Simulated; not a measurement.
# H2Br (doublet): correlated methods under varied settings at distance Br1–H2 along a hydrogen transfer = 1.321 Å

What do other methods and options give for H2Br (doublet) at this geometry, and how long do they take?

Method: the settings change from run to run; program: unnamed code, Gaussian basis.

6 further runs of the same task are left out: 5 that didn't finish, 1 set aside as unsound or not needed.

### 1 What is computed

The geometry derives from fragments relaxed apart (PBE0/def2-TZVP) and kept rigid, so it is no stationary point. A hydrogen atom is moved between rigid fragments. No spin-orbit coupling is included. The filled d shell of Br may be among the frozen orbitals whatever the setting's name suggests; the logs give the count.

3 atoms, charge 0, spin multiplicity 2.

Atoms are counted from 1 here; the program's logs count them from 0.

Bond lengths: Br1–H2 1.321 Å.

As a file:

| atom | x (Å) | y (Å) | z (Å) |
| --- | --- | --- | --- |
| Br1 | 0.00000 | 0.00000 | -1.25367 |
| H2 | 0.00000 | 0.00000 | 0.06733 |
| H3 | 0.00000 | 0.00000 | 1.18633 |

### 2 BCCD(T) on UHF/6-31G

Input file in.yaml:

```yaml
crystal:
  periodic: [false, false, false]
  atoms:
    - {symbol: Br, position_ang: [0.000000, 0.000000, -1.253667]}
    - {symbol: H, position_ang: [0.000000, 0.000000, 0.067333]}
    - {symbol: H, position_ang: [0.000000, 0.000000, 1.186333]}
basis:
  gaussian: {orbitals: 6-31G, point_charges: [{charge: -1.00, position_ang: [3.559, 0.627, 0.094]}]}
magnetization: {spin_polarized: true, initial_magnetization: 1}
correlation: {method: bccd_t, electrons: valence}
scf: {omitted_lower_state_checks: [cluster_reference]}
```

The run is started by

```bash
$ dft run in.yaml --threads 1 --pin off --events-out ev --progress --plain --max-ram 2393MiB
```

Output:

```text
Functional definition: HF
  name "HF"
  cite "Fock, Z. Phys. 61, 126 (1930) doi:10.1007/BF01340294"
  parent pbe
  exchange = exact_x
  correlation = 0
these checks for a lower state are left out or cut short: cluster_reference
323 factors; integrals over basis functions are off by at most 5.7e-4 eV
mean field evaluation 1: about -70016.6553 eV, gradient 9.0e0 eV
mean field evaluation 2: about -70016.6577 eV, gradient 9.0e0 eV
mean field evaluation 4: about -70017.5095 eV, gradient 1.4e0 eV
mean field evaluation 8: about -70017.5358 eV, gradient 9.6e-4 eV
mean field -70017.53578669 eV, -2573.0969805706 hartree, gradient 1.3e-6 eV, S^2 0.761238; 0 other end points of the search recorded, 0 dependent functions left out
9 core orbitals not correlated: weight in the atoms' cores, before any rotation towards them, 1.000 or more for the frozen orbitals, at most 0.000 for the correlated occupied ones
reference -70017.53578669 eV, -2573.0969805706 hartree; 10, 9 occupied and 14, 15 virtual orbitals, 323 factors
second order -4.89792977 eV of doubles, -0.00000000 eV of singles
cycle   1  -4.81583200 eV  change    8.2e-2 eV  update   3.6e-2
cycle   2  -4.93460841 eV  change   -1.2e-1 eV  update   1.4e-2
cycle   3  -4.93732750 eV  change   -2.7e-3 eV  update   6.5e-3
cycle   4  -4.93682600 eV  change    5.0e-4 eV  update   3.0e-3
cycle   5  -4.93985583 eV  change   -3.0e-3 eV  update   1.1e-3
cycle   6  -4.93903158 eV  change    8.2e-4 eV  update   4.3e-4
cycle   7  -4.93912741 eV  change   -9.6e-5 eV  update   1.2e-4
cycle   8  -4.93913450 eV  change   -7.1e-6 eV  update   2.2e-5
perturbative correction -0.03965666 eV, -0.0014573553 hartree
Total energy: -70022.51457784 eV, -2573.2799477707 hartree
Checks for a lower state left out: cluster_reference
```

Run time: 0.69 s. Hardware: 1 thread of AMD EPYC 7R43, shared host.

From the report: ⟨S²⟩ of the determinant 0.761 (pure doublet: 0.75); correlation -4.9788 eV; largest double amplitude 0.05.

### 3 BCCD on UHF/STO-3G

Input file in.yaml:

```yaml
crystal:
  periodic: [false, false, false]
  atoms:
    - {symbol: Br, position_ang: [0.000000, 0.000000, -1.253667]}
    - {symbol: H, position_ang: [0.000000, 0.000000, 0.067333]}
    - {symbol: H, position_ang: [0.000000, 0.000000, 1.186333]}
basis:
  gaussian: {orbitals: STO-3G}
magnetization: {spin_polarized: true, initial_magnetization: 1}
correlation: {method: bccd, electrons: valence}
accuracy: high
scf: {omitted_lower_state_checks: [cluster_reference]}
```

Same command.

Output, cut to the lines that bear on the results:

```text
Functional definition: HF
  name "HF"
  cite "Fock, Z. Phys. 61, 126 (1930) doi:10.1007/BF01340294"
  parent pbe
[...]
230 factors; integrals over basis functions are off by at most 2.0e-8 eV
[...]
mean field -69271.17107019 eV, -2545.6685831434 hartree, gradient 7.4e-9 eV, S^2 0.762473; 0 other end points of the search recorded, 0 dependent functions left out
9 core orbitals not correlated: weight in the atoms' cores, before any rotation towards them, 1.000 or more for the frozen orbitals, at most 0.000 for the correlated occupied ones
reference -69271.17107019 eV, -2545.6685831434 hartree; 10, 9 occupied and 1, 2 virtual orbitals, 230 factors
second order -0.30408049 eV of doubles, -0.00000000 eV of singles
cycle   1  -0.40058471 eV  change   -9.7e-2 eV  update   2.7e-2
[...]
cycle  15  -0.47647808 eV  change  -2.2e-10 eV  update  2.8e-10
Total energy: -69271.64754828 eV, -2545.6860933900 hartree
Checks for a lower state left out: cluster_reference
```

Wall time 0.24 s (1 thread of AMD EPYC 7R43, shared host).

From the report: ⟨S²⟩ of the determinant 0.762 (pure doublet: 0.75); correlation -0.4765 eV; largest double amplitude 0.09.

### 4 HF/6-31G

Input file in.yaml:

```yaml
crystal:
  periodic: [false, false, false]
  atoms:
    - {symbol: Br, position_ang: [0.000000, 0.000000, -1.253667]}
    - {symbol: H, position_ang: [0.000000, 0.000000, 0.067333]}
    - {symbol: H, position_ang: [0.000000, 0.000000, 1.186333]}
basis:
  gaussian: {orbitals: 6-31G}
magnetization: {spin_polarized: false, initial_magnetization: 1}
hamiltonian: {xc: hf}
output: {orbitals: {seedname: orbitals}}
```

Launched as before.

Output:

```text
Functional definition: HF
  name "HF"
  cite "Fock, Z. Phys. 61, 126 (1930) doi:10.1007/BF01340294"
  parent pbe
  exchange = exact_x
  correlation = 0
323 factors; integrals over basis functions are off by at most 5.7e-4 eV
mean field evaluation 1: about -70016.5824 eV, gradient 1.1e1 eV
mean field evaluation 2: about -70016.5847 eV, gradient 1.1e1 eV
mean field evaluation 4: about -70017.3397 eV, gradient 1.6e0 eV
mean field evaluation 8: about -70017.3634 eV, gradient 1.4e-4 eV
mean field -70017.36336601 eV, -2573.0906442275 hartree, gradient 1.4e-5 eV, S^2 0.750000; 0 other end points of the search recorded, 0 dependent functions left out
reference -70017.36336601 eV, -2573.0906442275 hartree; 19, 18 occupied and 14, 15 virtual orbitals, 323 factors
Total energy: -70017.36336601 eV, -2573.0906442275 hartree
```

Wall time 0.3 s (1 thread of AMD EPYC 7R43, shared host).

### 5 CCSD on UHF/def2-TZVP

Input file in.yaml:

```yaml
crystal:
  periodic: [false, false, false]
  atoms:
    - {symbol: Br, position_ang: [0.000000, 0.000000, -1.253667]}
    - {symbol: H, position_ang: [0.000000, 0.000000, 0.067333]}
    - {symbol: H, position_ang: [0.000000, 0.000000, 1.186333]}
basis:
  gaussian: {orbitals: def2-TZVP}
magnetization: {spin_polarized: true, initial_magnetization: 1}
correlation: {method: ccsd, electrons: outside_noble_gas, diis_vectors: 2}
accuracy: high
scf: {omitted_lower_state_checks: [cluster_reference]}
```

The command is unchanged.

Output, cut to the lines that bear on the results:

```text
Functional definition: HF
  name "HF"
  cite "Fock, Z. Phys. 61, 126 (1930) doi:10.1007/BF01340294"
  parent pbe
[...]
756 factors; integrals over basis functions are off by at most 4.8e-9 eV
[...]
mean field -70027.73964418 eV, -2573.4719654169 hartree, gradient 5.2e-8 eV, S^2 0.761957; 0 other end points of the search recorded, 0 dependent functions left out
14 core orbitals not correlated: weight in the atoms' cores, before any rotation towards them, 1.000 or more for the frozen orbitals, at most 0.000 for the correlated occupied ones
reference -70027.73964418 eV, -2573.4719654169 hartree; 5, 4 occupied and 41, 42 virtual orbitals, 756 factors
second order -4.81751675 eV of doubles, -0.00000000 eV of singles
cycle   1  -5.22629600 eV  change   -4.1e-1 eV  update   4.2e-2
[...]
cycle  26  -5.37155405 eV  change   4.8e-10 eV  update  4.2e-10
Total energy: -70033.11119823 eV, -2573.6693663873 hartree
Checks for a lower state left out: cluster_reference
```

Wall time 1.9 s (1 thread of AMD EPYC 7R43, shared host).

From the report: ⟨S²⟩ of the determinant 0.762 (pure doublet: 0.75); correlation -5.3716 eV; T1 0.010; largest double amplitude 0.05.

### 6 All runs side by side

Where basis and cores are those of an earlier FCI/6-31G run (-70018.9936 eV), and the state is the same kind, the miss against it is given.

| level | correlated | functions | energy (eV) | from FCI (meV) | time |
| --- | --- | --- | --- | --- | --- |
| BCCD(T) on UHF/6-31G (beside a point charge) | valence | 33 | -70022.5146 |  | 0.69 s |
| BCCD on UHF/STO-3G | valence | 20 | -69271.6475 |  | 0.24 s |
| HF/6-31G |  | 33 | -70017.3634 | 1630.2 | 0.3 s |
| CCSD on UHF/def2-TZVP | outside noble gas | 60 | -70033.1112 |  | 1.9 s |

### 7 Summary of results

```
quantity                         value
    runs                             4
quickest    BCCD on UHF/STO-3G, 0.24 s
 slowest  CCSD on UHF/def2-TZVP, 1.9 s
```

In words: Total energies in different bases, with other cores or another treatment of relativity can't be set against each other. CCSD on UHF/def2-TZVP took 8 times as long as BCCD on UHF/STO-3G; the jobs differ in more than the method. Hartree-Fock, CASSCF and CASCI lack dynamic correlation by design.
